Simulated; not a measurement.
**TiHO+ (triplet): PBE, BLYP, r2SCAN, B97M-V, PBE0, B3LYP, wB97M-V, B2PLYP over vertical gaps between states, def2-QZVPP**

Aim: run TiHO+ (triplet) with these functionals over vertical gaps between states, and hold them against the top wave-function level at the same points.

Program: an electronic-structure code, Gaussian basis. Level of theory: def2-QZVPP, all electrons in the functionals, frozen cores in the correlation of double hybrids and RPA. These are calculated values, not measurements.

Plan: PBE, BLYP, r2SCAN, B97M-V, PBE0, B3LYP, wB97M-V, B2PLYP, at charge 1, triplet; charge 1, singlet; charge 1, quintet.

2 further runs of the same task are left out: 2 set aside as unsound or not needed.

## (1) The system

The geometry is a PBE0/def2-TZVP stationary point (not a proven minimum).

3 atoms, charge 1, spin multiplicity 3.

Atoms are counted from 1 here; the program's logs count them from 0.

Bond lengths: Ti1–O2 1.725 Å, O2–H3 0.963 Å. Angles: Ti1–O2–H3 180.0°.

Geometry (Å):

```csv
atom,x (Å),y (Å),z (Å)
Ti1,0.0000,0.0000,1.4708
O2,0.0000,0.0000,-0.2537
H3,0.0000,0.0000,-1.2171
```

No dispersion term is added; B97M-V, wB97M-V hold VV10 nonlocal correlation. B3LYP takes the VWN-RPA correlation.

The geometry shown and the zero of energy belong to the point charge 1, triplet. The yardstick, UCCSD(T), and other wave-function levels (R restricted, U unrestricted, valence and pair active spaces) come from earlier runs.

## (2) PBE, charge 1, triplet

Contents of in.yaml:

```yaml
crystal:
  periodic: [false, false, false]
  atoms:
    - {symbol: Ti, position_ang: [0.000000, 0.000000, 1.470824]}
    - {symbol: O, position_ang: [0.000000, 0.000000, -0.253684]}
    - {symbol: H, position_ang: [0.000000, 0.000000, -1.217140]}
basis:
  gaussian: {orbitals: "def2-QZVPP.json"}
total_charge: 1
magnetization: {spin_polarized: true, initial_magnetization: 2}
hamiltonian: {xc: {name: PBE}}
output: {orbitals: {seedname: orbitals}}
```

Command:

```sh
$ dft run in.yaml --threads 2 --pin off --events-out ev --progress --plain --max-ram 24576MiB --backend cuda --devices 0, --max-vram 18GiB
```

The program printed:

```text
Functional definition: PBE
  name "PBE"
  cite "Perdew, Burke & Ernzerhof, Phys. Rev. Lett. 77, 3865 (1996) doi:10.1103/PhysRevLett.77.3865"
  parent pbe
  parameter kappa = 0.804
  parameter beta = 0.06672455060314922
  exchange = pbe_x(kappa = kappa, mu = beta*pi^2/3)
  correlation = pbe_c(beta = beta)
712 factors; their error is unknown
mean field evaluation 1: about -25134.8274 eV, gradient 9.4e1 eV
mean field evaluation 2: about -24858.8919 eV, gradient 1.6e2 eV
mean field evaluation 4: about -25158.7286 eV, gradient 3.2e1 eV
mean field evaluation 8: about -25164.0156 eV, gradient 7.6e0 eV
mean field evaluation 16: about -25164.4076 eV, gradient 9.0e-2 eV
mean field evaluation 32: about -25134.8274 eV, gradient 9.4e1 eV
mean field evaluation 64: about -25163.8482 eV, gradient 2.1e-1 eV
mean field evaluation 96: about -25164.0892 eV, gradient 1.7e0 eV
mean field evaluation 128: about -25162.7368 eV, gradient 9.4e0 eV
mean field evaluation 160: about -25164.3936 eV, gradient 1.4e0 eV
mean field -25164.40721871 eV, -924.7749082398 hartree, gradient 4.3e-6 eV, S^2 2.008351; 18 other end points of the search recorded, 0 dependent functions left out
reference -25164.40726374 eV, -924.7749098946 hartree; 16, 14 occupied and 164, 166 virtual orbitals, 712 factors
Total energy: -25164.40726374 eV, -924.7749098946 hartree
```

Wall time 18 s (1 × H100 (card shared with other runs) with 2 threads of AMD EPYC 7R13, shared host); peak host memory 0.83 GiB.

From the report: ⟨S²⟩ of the determinant 2.008 (pure triplet: 2.00).

## (3) PBE, charge 1, singlet

Edit in.yaml of step 2 so:

```diff
@@ -9,3 +9,3 @@
 total_charge: 1
-magnetization: {spin_polarized: true, initial_magnetization: 2}
+magnetization: {spin_polarized: true, initial_magnetization: 0}
 hamiltonian: {xc: {name: PBE}}
```

Same command.

The program printed (excerpt; [...] marks lines left out):

```text
Functional definition: PBE
  name "PBE"
  cite "Perdew, Burke & Ernzerhof, Phys. Rev. Lett. 77, 3865 (1996) doi:10.1103/PhysRevLett.77.3865"
  parent pbe
[...]
712 factors; their error is unknown
[...]
mean field -25164.06633494 eV, -924.7623809922 hartree, gradient 1.9e-6 eV, S^2 0.974968; 15 other end points of the search recorded, 0 dependent functions left out
reference -25164.06637582 eV, -924.7623824946 hartree; 15, 15 occupied and 165, 165 virtual orbitals, 712 factors
Total energy: -25164.06637582 eV, -924.7623824946 hartree
```

Wall time 36 s (1 × H100 (card shared with other runs) with 2 threads of AMD EPYC 7R13, shared host); peak host memory 0.88 GiB.

From the report: ⟨S²⟩ of the determinant 0.975 (pure singlet: 0.00). The determinant is far from a pure spin state, so its energy mixes those of several spin states (harmless only where they are near-degenerate, as at dissociation).

From charge 1, triplet: +7.9 kcal/mol.

## (4) PBE, charge 1, quintet

Edit in.yaml of step 3 so:

```diff
@@ -9,3 +9,3 @@
 total_charge: 1
-magnetization: {spin_polarized: true, initial_magnetization: 0}
+magnetization: {spin_polarized: true, initial_magnetization: 4}
 hamiltonian: {xc: {name: PBE}}
```

Launched as before.

The program printed (excerpt; [...] marks lines left out):

```text
Functional definition: PBE
  name "PBE"
  cite "Perdew, Burke & Ernzerhof, Phys. Rev. Lett. 77, 3865 (1996) doi:10.1103/PhysRevLett.77.3865"
  parent pbe
[...]
712 factors; their error is unknown
[...]
mean field -25158.95060844 eV, -924.5743815109 hartree, gradient 1.6e-6 eV, S^2 6.002210; 26 other end points of the search recorded, 0 dependent functions left out
reference -25158.95065570 eV, -924.5743832476 hartree; 17, 13 occupied and 163, 167 virtual orbitals, 712 factors
Total energy: -25158.95065570 eV, -924.5743832476 hartree
```

Run time: 35 s. Hardware: 1 × H100 (card shared with other runs) with 2 threads of AMD EPYC 7R13, shared host; peak host memory 0.87 GiB.

From the report: ⟨S²⟩ of the determinant 6.002 (pure quintet: 6.00).

From charge 1, triplet: +125.8 kcal/mol.

## (5) BLYP, charge 1, triplet

Edit in.yaml of step 4 so:

```diff
@@ -9,4 +9,3 @@
 total_charge: 1
-magnetization: {spin_polarized: true, initial_magnetization: 4}
-hamiltonian: {xc: {name: PBE}}
-output: {orbitals: {seedname: orbitals}}
+magnetization: {spin_polarized: true, initial_magnetization: 2}
+hamiltonian: {xc: {name: BLYP}}
```

The command is unchanged.

The program printed (excerpt; [...] marks lines left out):

```text
Functional definition: BLYP
  name "BLYP"
  cite "Becke, Phys. Rev. A 38, 3098 (1988) doi:10.1103/PhysRevA.38.3098"
  cite "Lee, Yang & Parr, Phys. Rev. B 37, 785 (1988) doi:10.1103/PhysRevB.37.785"
[...]
712 factors; their error is unknown
[...]
mean field -25173.27001947 eV, -925.1006101601 hartree, gradient 8.9e-6 eV, S^2 2.005509; 10 other end points of the search recorded, 0 dependent functions left out
reference -25173.27028391 eV, -925.1006198782 hartree; 16, 14 occupied and 164, 166 virtual orbitals, 712 factors
Total energy: -25173.27028391 eV, -925.1006198782 hartree
```

Run time: 17 s. Hardware: 1 × H100 (card shared with other runs) with 2 threads of AMD EPYC 7R13, shared host; peak host memory 0.82 GiB.

From the report: ⟨S²⟩ of the determinant 2.006 (pure triplet: 2.00).

## (6) BLYP, charge 1, singlet

Edit in.yaml of step 5 so:

```diff
@@ -9,3 +9,3 @@
 total_charge: 1
-magnetization: {spin_polarized: true, initial_magnetization: 2}
+magnetization: {spin_polarized: true, initial_magnetization: 0}
 hamiltonian: {xc: {name: BLYP}}
```

Same command.

The program printed (excerpt; [...] marks lines left out):

```text
Functional definition: BLYP
  name "BLYP"
  cite "Becke, Phys. Rev. A 38, 3098 (1988) doi:10.1103/PhysRevA.38.3098"
  cite "Lee, Yang & Parr, Phys. Rev. B 37, 785 (1988) doi:10.1103/PhysRevB.37.785"
[...]
712 factors; their error is unknown
[...]
mean field -25172.97852785 eV, -925.0898980409 hartree, gradient 2.8e-6 eV, S^2 0.973338; 11 other end points of the search recorded, 0 dependent functions left out
reference -25172.97878852 eV, -925.0899076202 hartree; 15, 15 occupied and 165, 165 virtual orbitals, 712 factors
Total energy: -25172.97878852 eV, -925.0899076202 hartree
```

It took 19 s on 1 × H100 (card shared with other runs) with 2 threads of AMD EPYC 7R13, shared host; peak host memory 0.84 GiB.

From the report: ⟨S²⟩ of the determinant 0.973 (pure singlet: 0.00). The determinant is far from a pure spin state, so its energy mixes those of several spin states (harmless only where they are near-degenerate, as at dissociation).

From charge 1, triplet: +6.7 kcal/mol.

## (7) BLYP, charge 1, quintet

Edit in.yaml of step 6 so:

```diff
@@ -9,3 +9,3 @@
 total_charge: 1
-magnetization: {spin_polarized: true, initial_magnetization: 0}
+magnetization: {spin_polarized: true, initial_magnetization: 4}
 hamiltonian: {xc: {name: BLYP}}
```

Launched as before.

The program printed (excerpt; [...] marks lines left out):

```text
Functional definition: BLYP
  name "BLYP"
  cite "Becke, Phys. Rev. A 38, 3098 (1988) doi:10.1103/PhysRevA.38.3098"
  cite "Lee, Yang & Parr, Phys. Rev. B 37, 785 (1988) doi:10.1103/PhysRevB.37.785"
[...]
712 factors; their error is unknown
[...]
mean field -25167.75968221 eV, -924.8981090010 hartree, gradient 2.4e-6 eV, S^2 6.002119; 24 other end points of the search recorded, 0 dependent functions left out
reference -25167.75995020 eV, -924.8981188493 hartree; 17, 13 occupied and 163, 167 virtual orbitals, 712 factors
Total energy: -25167.75995020 eV, -924.8981188493 hartree
```

It took 29 s on 1 × H100 (card shared with other runs) with 2 threads of AMD EPYC 7R13, shared host; peak host memory 0.84 GiB.

From the report: ⟨S²⟩ of the determinant 6.002 (pure quintet: 6.00).

From charge 1, triplet: +127.1 kcal/mol.

## (8) r2SCAN, charge 1, triplet

Edit in.yaml of step 7 so:

```diff
@@ -9,3 +9,3 @@
 total_charge: 1
-magnetization: {spin_polarized: true, initial_magnetization: 4}
-hamiltonian: {xc: {name: BLYP}}
+magnetization: {spin_polarized: true, initial_magnetization: 2}
+hamiltonian: {xc: {name: r2SCAN}}
```

Launched as before.

The program printed (excerpt; [...] marks lines left out):

```text
Functional definition: r2SCAN
  name "r2SCAN"
  cite "Furness, Kaplan, Ning, Perdew & Sun, J. Phys. Chem. Lett. 11, 8208 (2020) doi:10.1021/acs.jpclett.0c02405"
  cite "Furness, Kaplan, Ning, Perdew & Sun, J. Phys. Chem. Lett. 11, 9248 (2020) doi:10.1021/acs.jpclett.0c03077"
  parent r2scan
[...]
712 factors; their error is unknown
[...]
mean field -25170.82177778 eV, -925.0106389377 hartree, gradient 9.6e-6 eV, S^2 2.011500; 17 other end points of the search recorded, 0 dependent functions left out
reference -25170.82179543 eV, -925.0106395862 hartree; 16, 14 occupied and 164, 166 virtual orbitals, 712 factors
Total energy: -25170.82179543 eV, -925.0106395862 hartree
```

Run time: 22 s. Hardware: 1 × H100 (card shared with other runs) with 2 threads of AMD EPYC 7R13, shared host; peak host memory 0.87 GiB.

From the report: ⟨S²⟩ of the determinant 2.012 (pure triplet: 2.00).

## (9) r2SCAN, charge 1, singlet

Edit in.yaml of step 8 so:

```diff
@@ -9,3 +9,3 @@
 total_charge: 1
-magnetization: {spin_polarized: true, initial_magnetization: 2}
+magnetization: {spin_polarized: true, initial_magnetization: 0}
 hamiltonian: {xc: {name: r2SCAN}}
```

Same command.

The program printed (excerpt; [...] marks lines left out):

```text
Functional definition: r2SCAN
  name "r2SCAN"
  cite "Furness, Kaplan, Ning, Perdew & Sun, J. Phys. Chem. Lett. 11, 8208 (2020) doi:10.1021/acs.jpclett.0c02405"
  cite "Furness, Kaplan, Ning, Perdew & Sun, J. Phys. Chem. Lett. 11, 9248 (2020) doi:10.1021/acs.jpclett.0c03077"
  parent r2scan
[...]
712 factors; their error is unknown
[...]
mean field -25170.40590020 eV, -924.9953557184 hartree, gradient 9.1e-6 eV, S^2 0.998521; 23 other end points of the search recorded, 0 dependent functions left out
reference -25170.40591737 eV, -924.9953563494 hartree; 15, 15 occupied and 165, 165 virtual orbitals, 712 factors
Total energy: -25170.40591737 eV, -924.9953563494 hartree
```

Wall time 22 s (1 × H100 (card shared with other runs) with 2 threads of AMD EPYC 7R13, shared host); peak host memory 0.88 GiB.

From the report: ⟨S²⟩ of the determinant 0.999 (pure singlet: 0.00). The determinant is far from a pure spin state, so its energy mixes those of several spin states (harmless only where they are near-degenerate, as at dissociation).

From charge 1, triplet: +9.6 kcal/mol.

## (10) r2SCAN, charge 1, quintet

Edit in.yaml of step 9 so:

```diff
@@ -9,3 +9,3 @@
 total_charge: 1
-magnetization: {spin_polarized: true, initial_magnetization: 0}
+magnetization: {spin_polarized: true, initial_magnetization: 4}
 hamiltonian: {xc: {name: r2SCAN}}
```

Same command.

The program printed (excerpt; [...] marks lines left out):

```text
Functional definition: r2SCAN
  name "r2SCAN"
  cite "Furness, Kaplan, Ning, Perdew & Sun, J. Phys. Chem. Lett. 11, 8208 (2020) doi:10.1021/acs.jpclett.0c02405"
  cite "Furness, Kaplan, Ning, Perdew & Sun, J. Phys. Chem. Lett. 11, 9248 (2020) doi:10.1021/acs.jpclett.0c03077"
  parent r2scan
[...]
712 factors; their error is unknown
[...]
mean field -25165.75246278 eV, -924.8243450475 hartree, gradient 8.4e-6 eV, S^2 6.004462; 2 other end points of the search recorded, 0 dependent functions left out
reference -25165.75248006 eV, -924.8243456824 hartree; 17, 13 occupied and 163, 167 virtual orbitals, 712 factors
Total energy: -25165.75248006 eV, -924.8243456824 hartree
```

It took 35 s on 1 × H100 (card shared with other runs) with 2 threads of AMD EPYC 7R13, shared host; peak host memory 0.87 GiB.

From the report: ⟨S²⟩ of the determinant 6.004 (pure quintet: 6.00).

From charge 1, triplet: +116.9 kcal/mol.

## (11) B97M-V, charge 1, triplet

Edit in.yaml of step 10 so:

```diff
@@ -9,3 +9,3 @@
 total_charge: 1
-magnetization: {spin_polarized: true, initial_magnetization: 4}
-hamiltonian: {xc: {name: r2SCAN}}
+magnetization: {spin_polarized: true, initial_magnetization: 2}
+hamiltonian: {xc: {name: B97M-V}}
```

The command is unchanged.

The program printed (excerpt; [...] marks lines left out):

```text
Functional definition: B97M-V
  name "B97M-V"
  cite "Mardirossian & Head-Gordon, J. Chem. Phys. 142, 074111 (2015) doi:10.1063/1.4907719"
  cite "Becke, J. Chem. Phys. 107, 8554 (1997) doi:10.1063/1.475007"
  cite "Vydrov & Van Voorhis, J. Chem. Phys. 133, 244103 (2010) doi:10.1063/1.3521275"
  # Of w^i u^j: cxij and so on, Table III.
[...]
  gx(w, u) = cx00 + cx01*u + cx02*u^2 + (cx10 + cx11*u)*w
  gss(w, u) = css00 + css02*u^2 + css10*w + (css32*w^3 + css42*w^4)*u^2
  gos(w, u) = cos00 + cos01*u + cos03*u^3 + cos10*w + cos32*w^3*u^2
[...]
      + integral(e_c_pw_mod_opposite_spin*gos(b97_w_opposite, b97_u_opposite)) + vv10(b, c)
712 factors; their error is unknown
[...]
mean field -25166.13355263 eV, -924.8383498413 hartree, gradient 1.8e-5 eV, S^2 2.012312; 11 other end points of the search recorded, 0 dependent functions left out
reference -25166.13361364 eV, -924.8383520833 hartree; 16, 14 occupied and 164, 166 virtual orbitals, 712 factors
Total energy: -25166.13361364 eV, -924.8383520833 hartree
```

It took 15 s on 1 × H100 (card shared with other runs) with 2 threads of AMD EPYC 7R13, shared host; peak host memory 0.94 GiB.

From the report: ⟨S²⟩ of the determinant 2.012 (pure triplet: 2.00).

## (12) B97M-V, charge 1, singlet

Edit in.yaml of step 11 so:

```diff
@@ -9,3 +9,3 @@
 total_charge: 1
-magnetization: {spin_polarized: true, initial_magnetization: 2}
+magnetization: {spin_polarized: true, initial_magnetization: 0}
 hamiltonian: {xc: {name: B97M-V}}
```

Launched as before.

The program printed (excerpt; [...] marks lines left out):

```text
Functional definition: B97M-V
  name "B97M-V"
  cite "Mardirossian & Head-Gordon, J. Chem. Phys. 142, 074111 (2015) doi:10.1063/1.4907719"
  cite "Becke, J. Chem. Phys. 107, 8554 (1997) doi:10.1063/1.475007"
  cite "Vydrov & Van Voorhis, J. Chem. Phys. 133, 244103 (2010) doi:10.1063/1.3521275"
  # Of w^i u^j: cxij and so on, Table III.
[...]
  gx(w, u) = cx00 + cx01*u + cx02*u^2 + (cx10 + cx11*u)*w
  gss(w, u) = css00 + css02*u^2 + css10*w + (css32*w^3 + css42*w^4)*u^2
  gos(w, u) = cos00 + cos01*u + cos03*u^3 + cos10*w + cos32*w^3*u^2
[...]
      + integral(e_c_pw_mod_opposite_spin*gos(b97_w_opposite, b97_u_opposite)) + vv10(b, c)
712 factors; their error is unknown
[...]
mean field -25165.58762006 eV, -924.8182871894 hartree, gradient 6.0e-7 eV, S^2 0.930864; 18 other end points of the search recorded, 0 dependent functions left out
reference -25165.58767870 eV, -924.8182893442 hartree; 15, 15 occupied and 165, 165 virtual orbitals, 712 factors
Total energy: -25165.58767870 eV, -924.8182893442 hartree
```

It took 32 s on 1 × H100 (card shared with other runs) with 2 threads of AMD EPYC 7R13, shared host; peak host memory 0.96 GiB.

From the report: ⟨S²⟩ of the determinant 0.931 (pure singlet: 0.00). The determinant is far from a pure spin state, so its energy mixes those of several spin states (harmless only where they are near-degenerate, as at dissociation).

From charge 1, triplet: +12.6 kcal/mol.

## (13) B97M-V, charge 1, quintet

Edit in.yaml of step 12 so:

```diff
@@ -9,3 +9,3 @@
 total_charge: 1
-magnetization: {spin_polarized: true, initial_magnetization: 0}
+magnetization: {spin_polarized: true, initial_magnetization: 4}
 hamiltonian: {xc: {name: B97M-V}}
```

The command is unchanged.

The program printed (excerpt; [...] marks lines left out):

```text
Functional definition: B97M-V
  name "B97M-V"
  cite "Mardirossian & Head-Gordon, J. Chem. Phys. 142, 074111 (2015) doi:10.1063/1.4907719"
  cite "Becke, J. Chem. Phys. 107, 8554 (1997) doi:10.1063/1.475007"
  cite "Vydrov & Van Voorhis, J. Chem. Phys. 133, 244103 (2010) doi:10.1063/1.3521275"
  # Of w^i u^j: cxij and so on, Table III.
[...]
  gx(w, u) = cx00 + cx01*u + cx02*u^2 + (cx10 + cx11*u)*w
  gss(w, u) = css00 + css02*u^2 + css10*w + (css32*w^3 + css42*w^4)*u^2
  gos(w, u) = cos00 + cos01*u + cos03*u^3 + cos10*w + cos32*w^3*u^2
[...]
      + integral(e_c_pw_mod_opposite_spin*gos(b97_w_opposite, b97_u_opposite)) + vv10(b, c)
712 factors; their error is unknown
[...]
mean field -25161.05433324 eV, -924.6516919713 hartree, gradient 2.0e-6 eV, S^2 6.004076; 23 other end points of the search recorded, 0 dependent functions left out
reference -25161.05439709 eV, -924.6516943178 hartree; 17, 13 occupied and 163, 167 virtual orbitals, 712 factors
Total energy: -25161.05439709 eV, -924.6516943178 hartree
```

It took 87 s on 1 × H100 (card shared with other runs) with 2 threads of AMD EPYC 7R13, shared host; peak host memory 0.95 GiB.

From the report: ⟨S²⟩ of the determinant 6.004 (pure quintet: 6.00).

From charge 1, triplet: +117.1 kcal/mol.

## (14) PBE0, charge 1, triplet

Edit in.yaml of step 13 so:

```diff
@@ -9,3 +9,4 @@
 total_charge: 1
-magnetization: {spin_polarized: true, initial_magnetization: 4}
-hamiltonian: {xc: {name: B97M-V}}
+magnetization: {spin_polarized: true, initial_magnetization: 2}
+hamiltonian: {xc: {name: PBE0}}
+output: {orbitals: {seedname: orbitals}}
```

Launched as before.

The program printed (excerpt; [...] marks lines left out):

```text
Functional definition: PBE0
  name "PBE0"
  cite "Adamo & Barone, J. Chem. Phys. 110, 6158 (1999) doi:10.1063/1.478522"
  cite "Perdew, Burke & Ernzerhof, Phys. Rev. Lett. 77, 3865 (1996) doi:10.1103/PhysRevLett.77.3865"
  parent pbe
[...]
791 factors; their error is unknown
[...]
mean field -25164.95325282 eV, -924.7949746233 hartree, gradient 1.6e-6 eV, S^2 2.008099; 12 other end points of the search recorded, 0 dependent functions left out
reference -25164.95328671 eV, -924.7949758687 hartree; 16, 14 occupied and 164, 166 virtual orbitals, 791 factors
Total energy: -25164.95328671 eV, -924.7949758687 hartree
```

It took 20 s on 1 × H100 (card shared with other runs) with 2 threads of AMD EPYC 7R13, shared host; peak host memory 0.85 GiB.

From the report: ⟨S²⟩ of the determinant 2.008 (pure triplet: 2.00).

## (15) PBE0, charge 1, singlet

Edit in.yaml of step 14 so:

```diff
@@ -9,3 +9,3 @@
 total_charge: 1
-magnetization: {spin_polarized: true, initial_magnetization: 2}
+magnetization: {spin_polarized: true, initial_magnetization: 0}
 hamiltonian: {xc: {name: PBE0}}
```

Launched as before.

The program printed (excerpt; [...] marks lines left out):

```text
Functional definition: PBE0
  name "PBE0"
  cite "Adamo & Barone, J. Chem. Phys. 110, 6158 (1999) doi:10.1063/1.478522"
  cite "Perdew, Burke & Ernzerhof, Phys. Rev. Lett. 77, 3865 (1996) doi:10.1103/PhysRevLett.77.3865"
  parent pbe
[...]
791 factors; their error is unknown
[...]
mean field -25164.58960809 eV, -924.7816109257 hartree, gradient 6.9e-6 eV, S^2 1.001327; 15 other end points of the search recorded, 0 dependent functions left out
reference -25164.58963602 eV, -924.7816119521 hartree; 15, 15 occupied and 165, 165 virtual orbitals, 791 factors
Total energy: -25164.58963602 eV, -924.7816119521 hartree
```

It took 26 s on 1 × H100 (card shared with other runs) with 2 threads of AMD EPYC 7R13, shared host; peak host memory 0.86 GiB.

From the report: ⟨S²⟩ of the determinant 1.001 (pure singlet: 0.00). The determinant is far from a pure spin state, so its energy mixes those of several spin states (harmless only where they are near-degenerate, as at dissociation).

From charge 1, triplet: +8.4 kcal/mol.

## (16) PBE0, charge 1, quintet

Edit in.yaml of step 15 so:

```diff
@@ -9,3 +9,3 @@
 total_charge: 1
-magnetization: {spin_polarized: true, initial_magnetization: 0}
+magnetization: {spin_polarized: true, initial_magnetization: 4}
 hamiltonian: {xc: {name: PBE0}}
```

Same command.

The program printed (excerpt; [...] marks lines left out):

```text
Functional definition: PBE0
  name "PBE0"
  cite "Adamo & Barone, J. Chem. Phys. 110, 6158 (1999) doi:10.1063/1.478522"
  cite "Perdew, Burke & Ernzerhof, Phys. Rev. Lett. 77, 3865 (1996) doi:10.1103/PhysRevLett.77.3865"
  parent pbe
[...]
791 factors; their error is unknown
[...]
mean field -25159.96701520 eV, -924.6117337705 hartree, gradient 5.2e-6 eV, S^2 6.003075; 8 other end points of the search recorded, 0 dependent functions left out
reference -25159.96704974 eV, -924.6117350399 hartree; 17, 13 occupied and 163, 167 virtual orbitals, 791 factors
Total energy: -25159.96704974 eV, -924.6117350399 hartree
```

Run time: 46 s. Hardware: 1 × H100 (card shared with other runs) with 2 threads of AMD EPYC 7R13, shared host; peak host memory 0.85 GiB.

From the report: ⟨S²⟩ of the determinant 6.003 (pure quintet: 6.00).

From charge 1, triplet: +115.0 kcal/mol.

(Continued in part 2 of 2.)
